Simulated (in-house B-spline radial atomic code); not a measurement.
**B²⁺: one electron outside a closed core**

How much does correlation with the core 1s2 bind the valence electron of B²⁺, and what spectrum follows?

Method: frozen-core Dirac-Hartree-Fock, second-order and screened correlation potential (Brueckner orbitals), static RPA core polarisation, Breit and QED for the lowest s, p, d states, no-pair Dirac-Coulomb. Code: an in-house B-spline radial atomic code, version 1.

**Measured values to compare with.**

NIST Atomic Spectra Database, ionization energies reports: ionisation energy of B²⁺ 37.9306 eV.

The runs below are set against these values where they give the same quantity.

**1. The system**

* element: boron (Z = 5)
* charge: +2
* core: 1s2
* nucleus: mass number 11, rms radius 2.406 fm

**2. The run, and its states**

Settings of the run, as the program recorded them:

```ini
basis_form = 2
Z = 5
core_configuration = 1s2
rms_radius = 2.406
mass_number = 11
speed_of_light = 137.035999084
box_radius = 70.4
lmax = 6
intervals = 71
virtual_cutoff = 300.0
```

Started as:

```bash
> python run_mb.py task.json out
```

task.json holds these settings.

Main fields of the result record, rounded:

```text
status: converged
warnings: ["a state reaches the box edge"]
core_hf_energy [hartree]: -21.9931476706
lowest_core_excitation [hartree]: 7.46222
core_polarisability [au]: 0.0195271
core_quadrupole_polarisability [au]: 0.00340377
states:
  - {"name": "2s1/2", "dhf": -1.390126, "second_order": -0.003673308, "tail": -7.601e-06, "brueckner2": -1.393812, "screened": -1.394047, "overlap": 1.0, "breit": 6.4298e-05, "qed": 2.3769e-05, "r": 1.63221, "edge": 2.1e-16}
  - {"name": "3s1/2", "dhf": -0.5719391, "second_order": -0.0009014708, "tail": -1.943e-06, "brueckner2": -0.5728423, "screened": -0.5729011, "overlap": 1.0, "breit": 1.6849e-05, "qed": 6.4156e-06, "r": 3.93852, "edge": 3.2e-14}
  - {"name": "4s1/2", "dhf": -0.3105313, "second_order": -0.0003463137, "tail": -7.691e-07, "brueckner2": -0.3108781, "screened": -0.3108996, "overlap": 1.0, "r": 7.24515, "edge": 1.5e-13}
  - {"name": "5s1/2", "dhf": -0.1947032, "second_order": -0.0001691655, "tail": -3.802e-07, "brueckner2": -0.1948726, "screened": -0.1948828, "overlap": 1.0, "r": 11.5518, "edge": 1.1e-13}
  - {"name": "2p1/2", "dhf": -1.167352, "second_order": -0.005879091, "tail": -2.72e-05, "brueckner2": -1.173272, "screened": -1.173546, "overlap": 1.0, "breit": 8.2046e-05, "qed": -4.0366e-06, "r": 1.57639, "edge": 5.5e-19}
  - {"name": "3p1/2", "dhf": -0.5131698, "second_order": -0.001532191, "tail": -7.569e-06, "brueckner2": -0.5147067, "screened": -0.5147713, "overlap": 1.0, "breit": 2.4767e-05, "qed": -1.1367e-06, "r": 4.03433, "edge": 2.6e-14}
  - {"name": "4p1/2", "dhf": -0.2868663, "second_order": -0.0006100963, "tail": -3.103e-06, "brueckner2": -0.2874775, "screened": -0.2875013, "overlap": 1.0, "r": 7.49068, "edge": 4.4e-14}
  - {"name": "5p1/2", "dhf": -0.1828861, "second_order": -0.0003041298, "tail": -1.565e-06, "brueckner2": -0.1831907, "screened": -0.1832021, "overlap": 1.0, "r": 11.9467, "edge": 3.9e-15}
  - {"name": "2p3/2", "dhf": -1.167158, "second_order": -0.005869778, "tail": -2.715e-05, "brueckner2": -1.173069, "screened": -1.173343, "overlap": 1.0, "breit": 3.3197e-05, "qed": -3.3355e-06, "r": 1.57677, "edge": 5.7e-19}
  - {"name": "3p3/2", "dhf": -0.5131121, "second_order": -0.00152969, "tail": -7.557e-06, "brueckner2": -0.5146465, "screened": -0.5147111, "overlap": 1.0, "breit": 9.868e-06, "qed": -9.3227e-07, "r": 4.03486, "edge": 2.6e-14}
  - {"name": "4p3/2", "dhf": -0.286842, "second_order": -0.0006090946, "tail": -3.098e-06, "brueckner2": -0.2874522, "screened": -0.287476, "overlap": 1.0, "r": 7.49138, "edge": 4.4e-14}
  - {"name": "5p3/2", "dhf": -0.1828737, "second_order": -0.0003036309, "tail": -1.563e-06, "brueckner2": -0.1831778, "screened": -0.1831892, "overlap": 1.0, "r": 11.9476, "edge": 3.8e-15}
  - {"name": "3d3/2", "dhf": -0.5002379, "second_order": -0.0003225361, "tail": -1.039e-06, "brueckner2": -0.5005614, "screened": -0.5005885, "overlap": 1.0, "breit": 2.7711e-07, "qed": -5.6414e-08, "r": 3.49325, "edge": 6.7e-15}
  - {"name": "4d3/2", "dhf": -0.2813854, "second_order": -0.0001465833, "tail": -5.688e-07, "brueckner2": -0.2815324, "screened": -0.2815448, "overlap": 1.0, "breit": 1.5947e-07, "qed": -2.7482e-08, "r": 6.99032, "edge": 2.4e-14}
  - {"name": "5d3/2", "dhf": -0.1800778, "second_order": -7.683762e-05, "tail": -3.198e-07, "brueckner2": -0.1801548, "screened": -0.1801613, "overlap": 1.0, "r": 11.4877, "edge": 1.1e-14}
  - {"name": "6d3/2", "dhf": -0.1250477, "second_order": -4.501507e-05, "tail": -1.938e-07, "brueckner2": -0.1250928, "screened": -0.1250966, "overlap": 1.0, "r": 16.9851, "edge": 4.1e-12}
  - {"name": "3d5/2", "dhf": -0.5002245, "second_order": -0.0003224035, "tail": -1.038e-06, "brueckner2": -0.5005478, "screened": -0.5005749, "overlap": 1.0, "breit": 3.5233e-08, "qed": -4.4693e-09, "r": 3.49339, "edge": 6.7e-15}
  - {"name": "4d5/2", "dhf": -0.2813797, "second_order": -0.0001465177, "tail": -5.68e-07, "brueckner2": -0.2815266, "screened": -0.2815391, "overlap": 1.0, "breit": 2.0427e-08, "qed": -5.5162e-09, "r": 6.99049, "edge": 2.4e-14}
  - {"name": "5d5/2", "dhf": -0.1800749, "second_order": -7.680227e-05, "tail": -3.193e-07, "brueckner2": -0.1801519, "screened": -0.1801583, "overlap": 1.0, "r": 11.4879, "edge": 1.1e-14}
  - {"name": "6d5/2", "dhf": -0.125046, "second_order": -4.499411e-05, "tail": -1.935e-07, "brueckner2": -0.1250911, "screened": -0.1250949, "overlap": 1.0, "r": 16.9854, "edge": 4.1e-12}
  - {"name": "4f5/2", "dhf": -0.2812557, "second_order": -2.602761e-05, "tail": -4.762e-08, "brueckner2": -0.2812817, "screened": -0.2812839, "overlap": 1.0, "r": 5.99879, "edge": 6.9e-15}
  - {"name": "5f5/2", "dhf": -0.1800038, "second_order": -1.486543e-05, "tail": -3.69e-08, "brueckner2": -0.1800187, "screened": -0.1800199, "overlap": 1.0, "r": 10.4984, "edge": 1.6e-14}
  - {"name": "6f5/2", "dhf": -0.1250025, "second_order": -9.038159e-06, "tail": -2.543e-08, "brueckner2": -0.1250116, "screened": -0.1250123, "overlap": 1.0, "r": 15.998, "edge": 1.7e-12}
  - {"name": "7f5/2", "dhf": -0.09183847, "second_order": -5.855444e-06, "tail": -1.759e-08, "brueckner2": -0.09184433, "screened": -0.09184482, "overlap": 1.0, "r": 22.4977, "edge": 5.9e-08}
  - {"name": "4f7/2", "dhf": -0.2812529, "second_order": -2.602394e-05, "tail": -4.759e-08, "brueckner2": -0.2812789, "screened": -0.2812811, "overlap": 1.0, "r": 5.99889, "edge": 6.9e-15}
  - {"name": "5f7/2", "dhf": -0.1800024, "second_order": -1.486307e-05, "tail": -3.687e-08, "brueckner2": -0.1800172, "screened": -0.1800185, "overlap": 1.0, "r": 10.4985, "edge": 1.6e-14}
  - {"name": "6f7/2", "dhf": -0.1250017, "second_order": -9.036648e-06, "tail": -2.541e-08, "brueckner2": -0.1250108, "screened": -0.1250115, "overlap": 1.0, "r": 15.9981, "edge": 1.7e-12}
  - {"name": "7f7/2", "dhf": -0.09183796, "second_order": -5.854441e-06, "tail": -1.758e-08, "brueckner2": -0.09184381, "screened": -0.0918443, "overlap": 1.0, "r": 22.4978, "edge": 5.9e-08}
  - {"name": "5g7/2", "dhf": -0.1800017, "second_order": -3.593828e-06, "tail": -2.145e-08, "brueckner2": -0.1800053, "screened": -0.1800056, "overlap": 1.0, "r": 9.16617, "edge": 3.6e-15}
  - {"name": "6g7/2", "dhf": -0.1250013, "second_order": -2.308799e-06, "tail": -1.76e-08, "brueckner2": -0.1250036, "screened": -0.1250038, "overlap": 1.0, "r": 14.666, "edge": 4.3e-13}
  - {"name": "7g7/2", "dhf": -0.09183764, "second_order": -1.535957e-06, "tail": -1.307e-08, "brueckner2": -0.09183918, "screened": -0.09183931, "overlap": 1.0, "r": 21.1659, "edge": 2.3e-08}
  - {"name": "5g9/2", "dhf": -0.1800009, "second_order": -3.593621e-06, "tail": -2.144e-08, "brueckner2": -0.1800045, "screened": -0.1800048, "overlap": 1.0, "r": 9.16624, "edge": 3.6e-15}
  - {"name": "6g9/2", "dhf": -0.1250008, "second_order": -2.308648e-06, "tail": -1.76e-08, "brueckner2": -0.1250031, "screened": -0.1250033, "overlap": 1.0, "r": 14.6661, "edge": 4.3e-13}
  - {"name": "7g9/2", "dhf": -0.09183732, "second_order": -1.535851e-06, "tail": -1.307e-08, "brueckner2": -0.09183886, "screened": -0.09183899, "overlap": 1.0, "r": 21.166, "edge": 2.3e-08}
```

It took 19 s on 1 thread, shared host.

Fields of a state (hartree, bohr): dhf, the second-order shift, its tail beyond lmax, Brueckner energies at second order and screened, overlap with the DHF orbital, Breit and QED shifts, mean radii, and edge, the weight near the box wall.

2 further states of the record are not shown: above the first core excitation the self-energy has poles, and states at the box wall or far from their DHF orbital are unsound.

**3. The levels**

Removal energies in eV; the shifts add to the DHF value.

```csv
state,DHF,"Brueckner, 2nd order",screened,Breit + QED,final,quantum defect
2s1/2,37.827,0.100,0.107,-0.002,37.932,0.203
2p1/2,31.765,0.162,0.169,-0.002,31.932,0.042
2p3/2,31.760,0.162,0.169,-0.001,31.928,0.042
3s1/2,15.563,0.025,0.026,-0.001,15.589,0.197
3p1/2,13.964,0.042,0.044,-0.001,14.007,0.043
3p3/2,13.962,0.042,0.044,0.000,14.006,0.043
3d3/2,13.612,0.009,0.010,0.000,13.622,0.002
3d5/2,13.612,0.009,0.010,0.000,13.621,0.002
4s1/2,8.450,0.009,0.010,-,8.460,0.196
4p1/2,7.806,0.017,0.017,-,7.823,0.044
4p3/2,7.805,0.017,0.017,-,7.823,0.044
4d3/2,7.657,0.004,0.004,0.000,7.661,0.002
4d5/2,7.657,0.004,0.004,0.000,7.661,0.002
4f5/2,7.653,0.001,0.001,-,7.654,0.000
4f7/2,7.653,0.001,0.001,-,7.654,0.000
5s1/2,5.298,0.005,0.005,-,5.303,0.195
5p1/2,4.977,0.008,0.009,-,4.985,0.044
5p3/2,4.976,0.008,0.009,-,4.985,0.044
5d3/2,4.900,0.002,0.002,-,4.902,0.002
5d5/2,4.900,0.002,0.002,-,4.902,0.002
5f5/2,4.898,0.000,0.000,-,4.899,0.000
5f7/2,4.898,0.000,0.000,-,4.899,0.000
5g7/2,4.898,0.000,0.000,-,4.898,0.000
5g9/2,4.898,0.000,0.000,-,4.898,0.000
6d3/2,3.403,0.001,0.001,-,3.404,0.002
6d5/2,3.403,0.001,0.001,-,3.404,0.002
6f5/2,3.401,0.000,0.000,-,3.402,0.000
6f7/2,3.401,0.000,0.000,-,3.402,0.000
6g7/2,3.401,0.000,0.000,-,3.402,0.000
6g9/2,3.401,0.000,0.000,-,3.402,0.000
7f5/2,2.499,0.000,0.000,-,2.499,0.000
7f7/2,2.499,0.000,0.000,-,2.499,0.000
7g7/2,2.499,0.000,0.000,-,2.499,0.000
7g9/2,2.499,0.000,0.000,-,2.499,0.000
```

Doublet splittings in cm⁻¹:

```csv
doublet,DHF,"final (correlation, and Breit and QED where computed)"
2p,42.51,34.05
3p,12.66,9.996
3d,2.941,2.930
4p,5.330,5.553
4d,1.241,1.230
4f,0.6187,0.6196
5p,2.721,2.832
5d,0.6383,0.6466
5f,0.3122,0.3128
5g,0.1871,0.1871
6d,0.3659,0.3709
6f,0.1817,0.1820
6g,0.1097,0.1098
7f,0.1134,0.1136
7g,0.07059,0.07061
```

Intervals under about 0.1 cm⁻¹ lie at the numerical noise of the basis.

**4. Matrix elements and lines**

In the record:

```text
matrix_elements:
  - [1, "2p1/2", "2s1/2", 1.2982, 1.2901, 1.2846]
  - [1, "2p1/2", "3s1/2", -0.48546, -0.48809, -0.4815]
  - [1, "2p1/2", "4s1/2", -0.1692, -0.17072, -0.169]
  - [1, "2p1/2", "5s1/2", -0.096649, -0.097684, -0.096796]
  - [1, "3p1/2", "2s1/2", -0.41136, -0.41386, -0.41792]
  - [1, "3p1/2", "3s1/2", 3.2485, 3.2463, 3.2392]
  - [1, "3p1/2", "4s1/2", -1.219, -1.22, -1.2073]
  - [1, "3p1/2", "5s1/2", -0.41205, -0.41274, -0.40958]
  - [1, "4p1/2", "2s1/2", -0.20928, -0.21066, -0.21198]
  - [1, "4p1/2", "3s1/2", -0.70715, -0.70825, -0.71576]
  - [1, "4p1/2", "4s1/2", 5.9906, 5.9896, 5.9815]
  - [1, "4p1/2", "5s1/2", -2.2539, -2.2544, -2.2343]
  - [1, "5p1/2", "2s1/2", -0.13475, -0.13566, -0.13636]
  - [1, "5p1/2", "3s1/2", -0.35893, -0.35964, -0.36224]
  - [1, "5p1/2", "4s1/2", -1.068, -1.0685, -1.0812]
  - [1, "5p1/2", "5s1/2", 9.527, 9.5265, 9.5177]
  - [1, "2p3/2", "2s1/2", -1.8362, -1.8247, -1.8169]
  - [1, "2p3/2", "3s1/2", 0.68702, 0.69073, 0.68144]
  - [1, "2p3/2", "4s1/2", 0.23941, 0.24156, 0.23913]
  - [1, "2p3/2", "5s1/2", 0.13674, 0.13821, 0.13695]
  - [1, "3p3/2", "2s1/2", 0.58133, 0.58487, 0.59059]
  - [1, "3p3/2", "3s1/2", -4.5944, -4.5911, -4.5812]
  - [1, "3p3/2", "4s1/2", 1.725, 1.7265, 1.7085]
  - [1, "3p3/2", "5s1/2", 0.58298, 0.58396, 0.5795]
  - [1, "4p3/2", "2s1/2", 0.29582, 0.29777, 0.29964]
  - [1, "4p3/2", "3s1/2", 0.99914, 1.0007, 1.0113]
  - [1, "4p3/2", "4s1/2", -8.4721, -8.4708, -8.4593]
  - [1, "4p3/2", "5s1/2", 3.1894, 3.1901, 3.1618]
  - [1, "5p3/2", "2s1/2", 0.19048, 0.19177, 0.19276]
  - [1, "5p3/2", "3s1/2", 0.50727, 0.50827, 0.51194]
  - [1, "5p3/2", "4s1/2", 1.5088, 1.5096, 1.5274]
  - [1, "5p3/2", "5s1/2", -13.473, -13.473, -13.46]
  - [1, "3d3/2", "2p1/2", 1.7043, 1.7003, 1.6868]
  - [1, "3d3/2", "3p1/2", -3.9009, -3.9004, -3.8998]
  - [1, "3d3/2", "4p1/2", 0.63385, 0.63398, 0.64509]
  - [1, "3d3/2", "5p1/2", 0.22809, 0.22817, 0.2314]
  - [1, "4d3/2", "2p1/2", 0.64652, 0.64395, 0.6422]
  - [1, "4d3/2", "3p1/2", 2.6274, 2.6269, 2.6006]
  - [1, "4d3/2", "4p1/2", -8.0368, -8.0365, -8.0342]
  - [1, "4d3/2", "5p1/2", 1.4557, 1.4558, 1.4784]
  - [1, "5d3/2", "2p1/2", 0.37545, 0.37362, 0.37326]
  - [1, "5d3/2", "3p1/2", 1.0874, 1.0869, 1.0811]
  - [1, "5d3/2", "4p1/2", 3.7673, 3.7672, 3.7263]
  - [1, "5d3/2", "5p1/2", -13.271, -13.271, -13.267]
  - [1, "6d3/2", "2p1/2", 0.25707, 0.25568, 0.25564]
  - "... 328 more rows left out ..."
```

Each row: multipole K, the two states, and the reduced element at DHF, with RPA, and with Brueckner orbitals and RPA (atomic units); rows between the states shown.

Electric-dipole lines from the final energies and elements:

```csv
upper,lower,wavelength (nm),rate (1/s),oscillator strength
2p1/2,2s1/2,206.66,1.89e+08,0.121
2p3/2,2s1/2,206.52,1.90e+08,0.243
3p1/2,2s1/2,51.823,1.27e+09,0.0512
3p3/2,2s1/2,51.820,1.27e+09,0.102
4p1/2,2s1/2,41.179,6.52e+08,0.0166
4p3/2,2s1/2,41.178,6.51e+08,0.0331
5p1/2,2s1/2,37.632,3.53e+08,0.00750
5p3/2,2s1/2,37.632,3.53e+08,0.0150
3s1/2,2p1/2,75.861,5.38e+08,0.0464
3d3/2,2p1/2,67.711,4.64e+09,0.638
4s1/2,2p1/2,52.821,1.96e+08,0.00821
4d3/2,2p1/2,51.083,1.57e+09,0.123
5s1/2,2p1/2,46.559,9.40e+07,0.00306
5d3/2,2p1/2,45.869,7.31e+08,0.0461
6d3/2,2p1/2,43.460,4.03e+08,0.0228
3s1/2,2p3/2,75.881,1.08e+09,0.0465
```

**5. Hyperfine structure**

From the fields A (MHz per unit nuclear g-factor, uniformly magnetised nucleus), B (MHz per barn) and alpha0 of the same record; at low charge the constants of p3/2, d and f states are rough, down to the sign:

```csv
state,"A, DHF","A, RPA","A, Brueckner + RPA","B, final",α0 (bohr³)
2s1/2,1694,1989,2009,-,7.843
2p1/2,383.0,448.5,456.9,-,-0.5697
2p3/2,76.48,19.65,20.17,139,-0.5664
3s1/2,452.6,527.8,531.6,-,-
3p1/2,111.9,129.6,131.1,-,-
3p3/2,22.35,7.291,7.460,40.6,-
3d3/2,10.26,10.58,10.63,5.49,-191.4
3d5/2,4.395,4.082,4.101,7.84,-191.9
4s1/2,181.9,211.6,212.9,-,-
4p1/2,46.80,53.97,54.47,-,-
4p3/2,9.346,3.275,3.343,17.0,-
4d3/2,4.337,4.515,4.539,2.33,-
4d5/2,1.858,1.685,1.692,3.32,-
4f5/2,1.315,1.316,1.317,1.16,-30618
```

**6. Results**

| quantity | value |
| --- | --- |
| lowest one-electron state over this core | 2s1/2 |
| its removal energy | 37.932 eV (DHF 37.827 eV) |
| next one-electron state | 2p1/2 at 5.999 eV |
| strongest of the lines computed from the lowest state (states outside the list are missing) | 2p3/2, 206.5 nm, f = 0.243 |
| polarisability of the lowest state | 7.843 bohr³ |
| core polarisability | 0.01953 bohr³ |
| measured ionisation energy | 37.931 eV (NIST Atomic Spectra Database, ionization energies) |

Correlation with the core adds 0.28 % to the binding of 2s1/2, and the screened shift differs from the second-order Brueckner one by +6.4 %. The quantum defects of the lowest states are s 0.20, p 0.04, d 0.00, f 0.00, g 0.00. Core polarisation and Brueckner orbitals change the element of the strongest line by -1.1 %. The measured ionisation energy, 37.931 eV, is missed by +0.0031 % at the final rung. Nuclear recoil, of order 0.005 % for a light ion, is left out.
